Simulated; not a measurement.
**SbAs under changes of volume**

One of the cells (26.599 Å³/atom); the others are scaled copies at fixed shape and fractional positions:

```
Sb As
1.0
     2.03271    1.17359    3.71659
    -2.03271    1.17359    3.71659
     0.00000   -2.34718    3.71659
Sb As
1 1
Direct
  0.77090 0.77090 0.77090
  0.22910 0.22910 0.22910
```

The cell is a database's computed one.

- Program: an electronic-structure code
- Functional: revPBE
- Potentials or basis: all-electron LAPW, relativistic spinors
- Basis error allowed: 0.001 eV/atom
- k mesh: 6 × 6 × 6
- Occupations: gaussian, width 0.05 eV
- Spin: spin-orbit coupling, no magnetisation

| volume (Å³/atom) | energy over the lowest point (meV/atom) | pressure (GPa) | largest force (eV/Å) |
| --- | --- | --- | --- |
| 25.003 | ? | ? | ? |
| 25.535 | 29.30 | 5.0 | 0.389 |
| 26.067 | 15.27 | 3.5 | 0.255 |
| 26.599 | 6.02 | 2.1 | 0.131 |
| 27.131 | 1.07 | 0.9 | 0.014 |
| 27.663 | 0.00 | -0.2 | 0.094 |
| 28.194 | 2.41 | -1.2 | 0.195 |

Q: What does the run at 25.003 Å³/atom give?

A: Energy over the lowest point 48.66 meV/atom; pressure 6.7 GPa; largest force 0.533 eV/Å.

Worked out: A Birch-Murnaghan fit of order 3 (a polynomial in V^(-2/3)) to the other rows has its minimum at 27.55 Å³/atom with B0 = V·E''(V) = 56 GPa and B' = 4.4 at fixed shape and positions, which overstates the stiffness. It gives 48.64 meV/atom at 25.003 Å³/atom, against the run's 48.66, and -dE/dV = 6.7 GPa, against 6.7.

Energies are extrapolated to zero smearing.

Caveats: the k mesh is thin for a metal, which can move the energy by tens of meV per atom.

Timing: 7 timed runs behind this (revPBE single point with spin-orbit coupling; inputs of 2 atoms) took 2.8 to 3.1 min of wall time each (median 3 min), on one thread of Intel Xeon at 2.5 GHz (Skylake/Cascade Lake). Launch command: `dft run input.yaml --threads 1 --pin off --max-ram 3072MiB --backend cpu --events-out ev --progress --plain --runs-dir out`. The hosts were shared with other jobs. The program was a development build.
